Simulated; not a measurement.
**BaTiO3: stress in a strained cell**

Aim: deform BaTiO3 (equal xx and yy strain of -1 %) and compute stress, forces and field gradients with LAPW, PAW and all-electron datasets made for the crystal.

Computed with an electronic-structure code (DFT PBE, scalar-relativistic, unless a step's input says otherwise).

### 1 The system as given

The structure is tetragonal, space group P4mm (No. 99). Conventional cell: a = 4.000 Å, b = 4.000 Å, c = 4.018 Å, α = 90.00°, β = 90.00°, γ = 90.00°. Around Ba (site symmetry 4mm) lie 12 O at 2.79 to 2.88 Å. Around Ti (site symmetry 4mm) lie 6 O at 1.87 to 2.15 Å. O (site symmetry 4mm) is surrounded by 2 Ti at 1.87 to 2.15 Å. O (site symmetry 2mm) has 2 Ti at 2.00 Å and 4 Ba at 2.79 to 2.88 Å as nearest neighbours.

As a file:

```
Ba Ti O
1.0
     3.99980    0.00000    0.00000
     0.00000    3.99980    0.00000
     0.00000    0.00000    4.01800
Ba Ti O
1 1 3
Direct
  0.00000 0.00000 0.00000
  0.50000 0.50000 0.48200
  0.50000 0.50000 0.01600
  0.50000 0.00000 0.51500
  0.00000 0.50000 0.51500
```

Atoms are numbered in the order of the input: Ba1, Ti2, O3, O4, O5.

### 2 After the deformation

Space group P4mm before, P4mm after.

### 3 LAPW, all electrons

input.yaml reads:

```yaml
crystal:
  lattice:
    - [3.959802, 0.0, 0.0]
    - [0.0, 3.959802, 0.0]
    - [0.0, 0.0, 4.018]
  atoms:
    - { symbol: Ba, position: [0.0, 0.0, 0.0] }
    - { symbol: Ti, position: [0.5, 0.5, 0.482] }
    - { symbol: O, position: [0.5, 0.5, 0.016] }
    - { symbol: O, position: [0.5, 0.0, 0.515] }
    - { symbol: O, position: [0.0, 0.5, 0.515] }
kpoints:
  mp_grid: { grid: [7, 7, 7] }
  band_path:
    path:
      - [0.0, 0.0, 0.0]
      - [0.0, 0.5, 0.0]
      - [0.5, 0.5, 0.0]
      - [0.0, 0.0, 0.0]
      - [0.0, 0.0, 0.5]
      - [0.0, 0.5, 0.5]
      - [0.5, 0.5, 0.5]
      - [0.0, 0.0, 0.5]
      - [0.0, 0.5, 0.0]
    npoints: 5
scf:
  occupations: { method: fermi_dirac, width: 0.08 }
hamiltonian:
  xc: pbe
  pseudopotentials: { kind: all_electron, lapw: { basis_error: 0.001 } }
output:
  forces: true
  stress: true
  eigenvalues: true
```

Run with:

```
$ dft run input.yaml --threads 2 --pin off --max-ram 6144MiB --backend cpu --events-out ev --progress --plain --runs-dir out
```

Standard output:

```text
LAPW: plane waves up to 10.766 Å⁻¹, error target 1.0e-3 eV per atom; small_component_spin mean_spin; O in spheres of 0.873 Å, 8 of its electrons in bands, Dirac shells []; Ti in spheres of 0.999 Å, 20 of its electrons in bands, Dirac shells []; Ba in spheres of 1.098 Å, 28 of its electrons in bands, Dirac shells []
Engine: dft
Pseudopotentials: kind: all_electron
Pseudopotential: Ba, LAPW, valence charge 28, Koelling and Harmon's equation, gaussian nucleus
Pseudopotential: Ti, LAPW, valence charge 20, Koelling and Harmon's equation, gaussian nucleus
Pseudopotential: O, LAPW, valence charge 8, Koelling and Harmon's equation, gaussian nucleus
Functional definition: PBE
  parameter kappa = 0.804
  parameter beta = 0.06672455060314922
  exchange = pbe_x(kappa = kappa, mu = beta*pi^2/3)
  correlation = pbe_c(beta = beta)
Crystal: 5 atoms, lattice volume = 63.002 Å³
Basis set: ecut = 441.63685180251304 eV, 1357 PW (Γ), exchange–correlation at level 2
Bands: 44, of which v1, the nominal top of the filled ones, is band 36 counted from 1 (35 counted from 0)
Symmetry: 8 space group operations
Space group: P4mm (ITA 99), of the structure as read, at distance tolerance 4.0e-5 Å
k-points: 40 of 343 (time reversal used)
Non-local potential: Ba, projectors of the file, none
Non-local potential: Ti, projectors of the file, none
Non-local potential: O, projectors of the file, none
Initial density: superposition of atomic densities (chi_scale 0.1, normalization cell, long waves kept (reshape's long-wave potential 0.00 eV rms))
Initial wavefunctions: plane waves of lowest kinetic energy (no species holds an atomic orbital)
Functional: x = pbe(κ = 0.804, μ = 0.2195149727645171), c = pbe(β = 0.06672455060314922)
iter 1 solved again at ethr=2.09e-2 eV; its pass at ethr=1.00e-1 eV (dr2=1.50e1 eV) is discarded
SCF iter   1: F=—  HF=-250765.076249 eV  |F-HF|=—  |Δ(HF+E_count)|=         —  Δρ=1.42e-1  dr2=1.50e1  ethr=2.09e-2  ⟨swp⟩=2.0  Hψ=11363  notcnv=0
preconditioner: auto → Resta (q_TF=auto, 2.790 Å⁻¹)  ε∞=3.3  [insulator: Δε(μ)=6.162 eV  Ē_g=18.953 eV  σ=0.080 eV  W_gap=1.00  n_scr=26 (ndim 8)  ℏωp=28.8 eV  f_vac=0.000  D(μ)=0.00/eV (n_scr^D=0)  ε∞_Penn≈3.3]
SCF iter   2: F=—  HF=-250760.855122 eV  |F-HF|=—  |Δ(HF+E_count)|=    4.22e0  Δρ=8.78e-2  dr2=6.56e0  ethr=2.08e-2  ⟨swp⟩=3.0  Hψ=5981  notcnv=0
SCF iter   3: F=—  HF=-250759.171091 eV  |F-HF|=—  |Δ(HF+E_count)|=    1.68e0  Δρ=4.78e-2  dr2=1.81e0  ethr=9.12e-3  ⟨swp⟩=3.0  Hψ=5530  notcnv=0
SCF iter   4: F=—  HF=-250758.793270 eV  |F-HF|=—  |Δ(HF+E_count)|=         —  Δρ=1.88e-2  dr2=2.67e-1  ethr=2.52e-3  ⟨swp⟩=2.5  Hψ=5598  notcnv=0
the basis was enlarged: its passes take 100.0 KiB over the memory plan, 2 of 2 planned eigensolver slots
SCF iter   5: F=—  HF=-250758.839870 eV  |F-HF|=—  |Δ(HF+E_count)|=   4.66e-2  Δρ=1.42e-2  dr2=1.86e-1  ethr=3.70e-4  ⟨swp⟩=2.9  Hψ=5741  notcnv=0
SCF iter   6: F=—  HF=-250758.805750 eV  |F-HF|=—  |Δ(HF+E_count)|=   3.41e-2  Δρ=8.79e-3  dr2=7.01e-2  ethr=2.59e-4  ⟨swp⟩=2.0  Hψ=5341  notcnv=0
SCF iter   7: F=—  HF=-250758.785703 eV  |F-HF|=—  |Δ(HF+E_count)|=   2.00e-2  Δρ=3.10e-3  dr2=8.89e-3  ethr=9.74e-5  ⟨swp⟩=2.0  Hψ=5354  notcnv=0
iter 8 solved again at ethr=8.76e-7 eV; its pass at ethr=1.24e-5 eV (dr2=6.31e-4 eV) is discarded
SCF iter   8: F=—  HF=-250758.783308 eV  |F-HF|=—  |Δ(HF+E_count)|=   2.39e-3  Δρ=7.94e-4  dr2=6.30e-4  ethr=8.76e-7  ⟨swp⟩=2.0  Hψ=8922  notcnv=0
SCF iter   9: F=—  HF=-250758.783165 eV  |F-HF|=—  |Δ(HF+E_count)|=   1.44e-4  Δρ=7.40e-5  dr2=5.75e-6  ethr=8.75e-7  ⟨swp⟩=2.0  Hψ=5360  notcnv=0
SCF iter  10: F=—  HF=-250758.783165 eV  |F-HF|=—  |Δ(HF+E_count)|=   6.14e-8  Δρ=1.66e-5  dr2=1.67e-7  ethr=7.98e-9  ⟨swp⟩=2.9  Hψ=5456  notcnv=0
SCF iter  11: F=-250758.783165 eV  HF=-250758.783165 eV  |F-HF|=9.08e-9  |Δ(HF+E_count)|=   4.10e-8  Δρ=6.10e-6  dr2=2.12e-8  ethr=2.32e-10  ⟨swp⟩=2.9  Hψ=5473  notcnv=0
SCF 1 converged in 11 iterations: F = -250758.783165 eV  dr2 = 2.12e-8
NSCF: frozen V_eff on 41 k-points
SCF converged after 11 iterations
Free energy (F): -250758.783165 eV
Harris-Foulkes:  -250758.783165 eV  (|F-HF|=9.08e-9)
Internal energy: -250758.783164 eV  (E = F + TS)
E sigma→0 (E₀):  -250758.783164 eV
Entropy (-TS):   -0.000001 eV (-0.000 meV/atom)
Fermi energy:    13.583663 eV
--- Per-component energies (eV) ---
  E_band       = -8660.446491
  E_kinetic    = 265484.037692
  E_xc         = -7244.169379
  E_electrostatic = -508998.651476  (all electrons and nuclei)
  E_smearing   = -0.000001  (= −TS)
  E_closure    = 0.000000  (closes the sum)
  E_atoms      = -250719.731630  (free atoms, spherical and without spin; not in F)
  Σ components = -250758.783165   (vs F -250758.783165, Δ=0.00e0)
  Basis errors (estimates in eV, not in F): energy 5.9e-4 per atom: plane waves 5.3e-4 (3.1e-4 summed), levels above the bands 6.2e-43, relativity 1.5e-7, radial functions 5.7e-5, core shells 1.9e-7; eigenvalues (radial functions only) 6.3e-6; not estimated: angular momenta, meshes, grids; target (lapw.basis_error) 1.0e-3; muffin-tin radii O 0.873 Å, Ti 0.999 Å, Ba 1.098 Å
--- Forces (eV/Å), atoms counted from 1 ---
  atom   1  Ba    -0.00000000     0.00000000    -0.09318052
  atom   2  Ti    -0.00000000     0.00000000     0.05473749
  atom   3  O      0.00000000     0.00000000     0.30318617
  atom   4  O      0.00000000     0.00000000    -0.13236490
  atom   5  O      0.00000000     0.00000000    -0.13236490
  max |Σ_I F_I| component: 1.33e-5 eV/Å
--- Stress (GPa, compression-positive) ---
        6.442269       0.000000      -0.000000
        0.000000       6.442269       0.000000
       -0.000000       0.000000       5.933301
  P = ⅓ Tr σ = 6.2726 GPa (62.726 kbar)
--- Band table (eV; the first three rows and the last of 40) ---
  k-point 0: bands = ["-518.5586", "-491.4155", "-491.3121", "-491.3121", "-425.7907", "-425.7907", "-425.7884", "-221.5901", "-158.7137", "-158.7137", "-158.7124", "-67.5048", "-67.5031", "-67.5028", "-67.5016", "-67.5016", "-43.8223", "-20.0986", "-20.0606", "-20.0606", "-12.0651", "-4.3346", "-3.6964", "-3.6484", "2.7176", "2.7489", "2.7489", "10.2786", "10.3006", "10.3006", "11.2732", "11.2732", "11.3650", "12.2729", "12.3110", "12.3110", "14.4800", "14.7609", "14.7609", "16.8168", "16.8847", "17.6337", "17.8176", "20.1782"]
  k-point 1: bands = ["-518.5586", "-491.4155", "-491.3121", "-491.3121", "-425.7907", "-425.7907", "-425.7884", "-221.5901", "-158.7137", "-158.7137", "-158.7124", "-67.5048", "-67.5031", "-67.5028", "-67.5016", "-67.5016", "-43.8221", "-20.1084", "-20.0602", "-20.0602", "-12.0420", "-4.3505", "-3.6828", "-3.6425", "2.7788", "2.7788", "2.8115", "9.9368", "10.2312", "10.2312", "11.0899", "11.0899", "11.2047", "11.8546", "12.2337", "12.2337", "14.5033", "15.0783", "15.0783", "16.8148", "17.3781", "17.9934", "18.1818", "20.6602"]
  k-point 2: bands = ["-518.5586", "-491.4155", "-491.3121", "-491.3121", "-425.7907", "-425.7907", "-425.7884", "-221.5901", "-158.7137", "-158.7137", "-158.7124", "-67.5048", "-67.5031", "-67.5028", "-67.5016", "-67.5016", "-43.8217", "-20.1304", "-20.0594", "-20.0594", "-11.9891", "-4.4522", "-3.6291", "-3.5724", "2.8480", "2.8480", "3.0201", "9.1985", "10.0239", "10.0239", "10.8148", "10.8148", "10.8836", "11.1552", "12.0702", "12.0702", "14.5568", "15.7200", "15.7200", "16.8140", "18.2235", "18.8196", "19.1108", "21.1172"]
  k-point 39: bands = ["-518.5586", "-491.4155", "-491.3121", "-491.3121", "-425.7907", "-425.7907", "-425.7884", "-221.5901", "-158.7137", "-158.7137", "-158.7124", "-67.5047", "-67.5030", "-67.5028", "-67.5016", "-67.5016", "-43.8191", "-20.1413", "-20.1123", "-20.1123", "-11.7842", "-3.5564", "-3.4474", "-3.4099", "2.0269", "2.0614", "2.1779", "8.2075", "8.8086", "8.8441", "10.0093", "10.1887", "10.2195", "12.3259", "12.3676", "12.5042", "16.8096", "16.8102", "16.8528", "19.4059", "19.6699", "19.7938", "20.4132", "20.5791"]
```

Run time: 32 s. Hardware: 2 threads of Intel Xeon 6975P-C (Granite Rapids), shared host; peak memory 0.61 GiB.

Result: pressure 6.27 GPa; gap 1.87 eV, indirect from A to Γ; largest force 0.303 eV/Å.

### 4 Frozen-core PAW

input.yaml reads:

```yaml
crystal:
  lattice:
    - [3.959802, 0.0, 0.0]
    - [0.0, 3.959802, 0.0]
    - [0.0, 0.0, 4.018]
  atoms:
    - { symbol: Ba, position: [0.0, 0.0, 0.0] }
    - { symbol: Ti, position: [0.5, 0.5, 0.482] }
    - { symbol: O, position: [0.5, 0.5, 0.016] }
    - { symbol: O, position: [0.5, 0.0, 0.515] }
    - { symbol: O, position: [0.0, 0.5, 0.515] }
kpoints:
  mp_grid: { grid: [7, 7, 7] }
scf:
  occupations: { method: fermi_dirac, width: 0.08 }
hamiltonian:
  xc: pbe
  pseudopotentials: { kind: paw }
output:
  forces: true
  stress: true
  eigenvalues: true
  efg: { contact_densities: true }
```

Run with:

```
$ dft run input.yaml --threads 2 --pin off --max-ram 6144MiB --backend cpu --events-out ev --progress --plain --runs-dir out
```

Standard output:

```text
Ba: output.efg is read without spin–orbit coupling, which moves field gradients at and beside such atoms by some per cent and up to a factor of two; PAW files take it under magnetization.noncollinear and magnetization.spin_orbit
[... 1 set-up line as earlier in the session ...]
Pseudopotentials: kind: paw
Pseudopotential: Ba, paw, valence charge 10, recommended cutoff 420 eV (normal)
Pseudopotential: Ti, paw, valence charge 12, recommended cutoff 420 eV (normal)
Pseudopotential: O, paw, valence charge 6, recommended cutoff 420 eV (normal)
[... 5 set-up lines as earlier in the session ...]
Crystal: 5 atoms, lattice volume = 63.002 Å³
Basis set: ecut = 420 eV, 1221 PW (Γ), exchange–correlation on 54×54×54 points (8 copies of the dense FFT grid, shifted against one another)
Bands: 25, of which v1, the nominal top of the filled ones, is band 20 counted from 1 (19 counted from 0)
[... 2 set-up lines as earlier in the session ...]
k-points: 40 of 343 (time reversal used)
Non-local potential: Ba, projectors of the file, l = 0: 3, l = 1: 2, l = 2: 2, l = 3: 2
Non-local potential: Ti, projectors of the file, l = 0: 3, l = 1: 2, l = 2: 3, l = 3: 1
Non-local potential: O, projectors of the file, l = 0: 2, l = 1: 2, l = 2: 1
PAW form: soft (Blöchl's): semilocal exchange-correlation on the pseudo side does not see the compensation charge
PAW one-centre angular grid: Ba, 194 points (default); XC on 64 Gauss nodes
PAW one-centre angular grid: Ti, 590 points (default); XC on 64 Gauss nodes
PAW one-centre angular grid: O, 110 points (default); XC on 64 Gauss nodes
Initial density: superposition of atomic densities (neutral atoms: chi_scale 0, normalization atom), corrected by the library's trained network
Initial wavefunctions: pseudopotential atomic-orbital guess
[... 1 set-up line as earlier in the session ...]
SCF iter   1: F=—  HF=-10159.543749 eV  |F-HF|=—  |Δ(HF+E_count)|=         —  Δρ=1.64e-3  dr2=1.03e-3  ethr=1.77e-3  ⟨swp⟩=5.9  Hψ=4927  notcnv=0
preconditioner: auto → Resta (q_TF=auto, 2.529 Å⁻¹)  ε∞=5.8  [insulator: Δε(μ)=1.959 eV  Ē_g=12.053 eV  σ=0.080 eV  W_gap=1.00  n_scr=18 (ndim 8)  ℏωp=26.5 eV  f_vac=0.000  D(μ)=0.00/eV (n_scr^D=0)  ε∞_Penn≈5.8]
SCF iter   2: F=—  HF=-10159.544033 eV  |F-HF|=—  |Δ(HF+E_count)|=   2.84e-4  Δρ=8.17e-4  dr2=2.86e-4  ethr=2.59e-6  ⟨swp⟩=2.1  Hψ=2026  notcnv=0
SCF iter   3: F=—  HF=-10159.544167 eV  |F-HF|=—  |Δ(HF+E_count)|=   1.34e-4  Δρ=1.10e-4  dr2=1.40e-5  ethr=7.15e-7  ⟨swp⟩=2.2  Hψ=1469  notcnv=0
SCF iter   4: F=—  HF=-10159.543595 eV  |F-HF|=—  |Δ(HF+E_count)|=   5.72e-4  Δρ=5.64e-5  dr2=2.17e-6  ethr=3.51e-8  ⟨swp⟩=2.0  Hψ=1776  notcnv=0
SCF iter   5: F=—  HF=-10159.543595 eV  |F-HF|=—  |Δ(HF+E_count)|=   9.47e-8  Δρ=1.79e-5  dr2=1.08e-7  ethr=5.42e-9  ⟨swp⟩=2.8  Hψ=1779  notcnv=0
SCF iter   6: F=-10159.543595 eV  HF=-10159.543595 eV  |F-HF|=1.27e-9  |Δ(HF+E_count)|=   4.91e-8  Δρ=3.40e-6  dr2=4.55e-9  ethr=2.50e-10  ⟨swp⟩=5.2  Hψ=4044  notcnv=0
SCF 1 converged in 6 iterations: F = -10159.543595 eV  dr2 = 4.55e-9
SCF converged after 6 iterations
Free energy (F): -10159.543595 eV
Harris-Foulkes:  -10159.543595 eV  (|F-HF|=1.27e-9)
Internal energy: -10159.543594 eV  (E = F + TS)
E sigma→0 (E₀):  -10159.543595 eV
Entropy (-TS):   -0.000001 eV (-0.000 meV/atom)
Fermi energy:    11.600025 eV
--- Per-component energies (eV) ---
  E_band       = -129.358337
  E_kinetic    = 972.720869
  E_local      = -2078.990441  (includes V_loc(G=0)·N_el)
  E_nonlocal   = 203.786480
  E_hartree    = 814.856427
  E_xc         = -492.213175
  E_vxc        = -547.157800  (∫ρ·V_xc dr)
  E_paw        = -6744.926536  (= ΣΔE_a)
  E_vpaw       = -309.437956  (= ΣTr[D̂ρ^β])
  E_aug_tail   = 0.007476  (compensation charges beyond the density's cutoff)
  E_ewald      = -2834.784694
  E_smearing   = -0.000001  (= −TS)
  E_closure    = -0.000000  (closes the sum)
  Σ components = -10159.543595   (vs F -10159.543595, Δ=0.00e0)
--- Forces (eV/Å), atoms counted from 1 ---
  atom   1  Ba     0.00000000     0.00000000    -0.09358099
  atom   2  Ti    -0.00000000     0.00000000     0.05665043
  atom   3  O     -0.00000000     0.00000000     0.30199110
  atom   4  O      0.00000000     0.00000000    -0.13252542
  atom   5  O      0.00000000     0.00000000    -0.13252542
  max |Σ_I F_I| component: 9.70e-6 eV/Å
--- Stress (GPa, compression-positive) ---
        6.435213       0.000000      -0.000000
        0.000000       6.435213       0.000000
       -0.000000       0.000000       5.948611
  P = ⅓ Tr σ = 6.2730 GPa (62.730 kbar)
--- PAW observables at the nuclei: V_zz in 10²¹ V/m², potentials from the cell's mean, atoms counted from 1 ---
  atom   1  Ba V_zz =    -0.277672   η = 0.0000   by run symmetry: allowed
            electrostatic potential = -9628.339770 V   contact ρ = 2065458.196784 e/Å³
  atom   2  Ti V_zz =    +0.770135   η = 0.0000   by run symmetry: allowed
            electrostatic potential = -2530.648703 V   contact ρ = 56791.494773 e/Å³
  atom   3  O  V_zz =    +1.844611   η = 0.0000   by run symmetry: allowed
            electrostatic potential = -628.338479 V   contact ρ = 2157.580684 e/Å³
  atom   4  O  V_zz =    +2.504681   η = 0.0920   by run symmetry: allowed
            electrostatic potential = -628.420732 V   contact ρ = 2157.327559 e/Å³
  atom   5  O  V_zz =    +2.504681   η = 0.0920   by run symmetry: allowed
            electrostatic potential = -628.420732 V   contact ρ = 2157.327559 e/Å³
--- Band table (eV; the first three rows and the last of 40) ---
  k-point 0: bands = ["-45.8033", "-22.0780", "-22.0398", "-22.0398", "-14.0463", "-6.3214", "-5.6815", "-5.6335", "0.7346", "0.7658", "0.7658", "8.2955", "8.3171", "8.3171", "9.2876", "9.2876", "9.3795", "10.2881", "10.3266", "10.3266", "12.4995", "12.7799", "12.7799", "14.8357", "14.9035"]
  k-point 1: bands = ["-45.8032", "-22.0877", "-22.0394", "-22.0394", "-14.0232", "-6.3372", "-5.6678", "-5.6276", "0.7957", "0.7957", "0.8285", "7.9529", "8.2474", "8.2474", "9.1044", "9.1044", "9.2190", "9.8696", "10.2487", "10.2487", "12.5227", "13.0966", "13.0966", "14.8337", "15.3962"]
  k-point 2: bands = ["-45.8028", "-22.1094", "-22.0385", "-22.0385", "-13.9702", "-6.4389", "-5.6142", "-5.5575", "0.8652", "0.8652", "1.0372", "7.2146", "8.0400", "8.0400", "8.8296", "8.8296", "8.8985", "9.1703", "10.0854", "10.0854", "12.5760", "13.7370", "13.7370", "14.8328", "16.2405"]
  k-point 39: bands = ["-45.8006", "-22.1198", "-22.0905", "-22.0904", "-13.7651", "-5.5415", "-5.4325", "-5.3950", "0.0435", "0.0781", "0.1947", "6.2239", "6.8227", "6.8584", "8.0247", "8.2041", "8.2349", "10.3393", "10.3810", "10.5174", "14.8245", "14.8251", "14.8676", "17.4226", "17.6866"]
```

Wall time 2.9 s (2 threads of Intel Xeon 6975P-C (Granite Rapids), shared host); peak memory 0.51 GiB.

Read from it: pressure 6.27 GPa; gap on the k mesh 1.98 eV (an odd mesh misses the zone boundary); largest force 0.302 eV/Å; Vzz Ba1 -0.28 (η = 0.00), Ti2 0.77 (η = 0.00), O3 1.84 (η = 0.00), O4 2.50 (η = 0.09) (10²¹ V/m²).

(Part 1 of 2 ends here.)
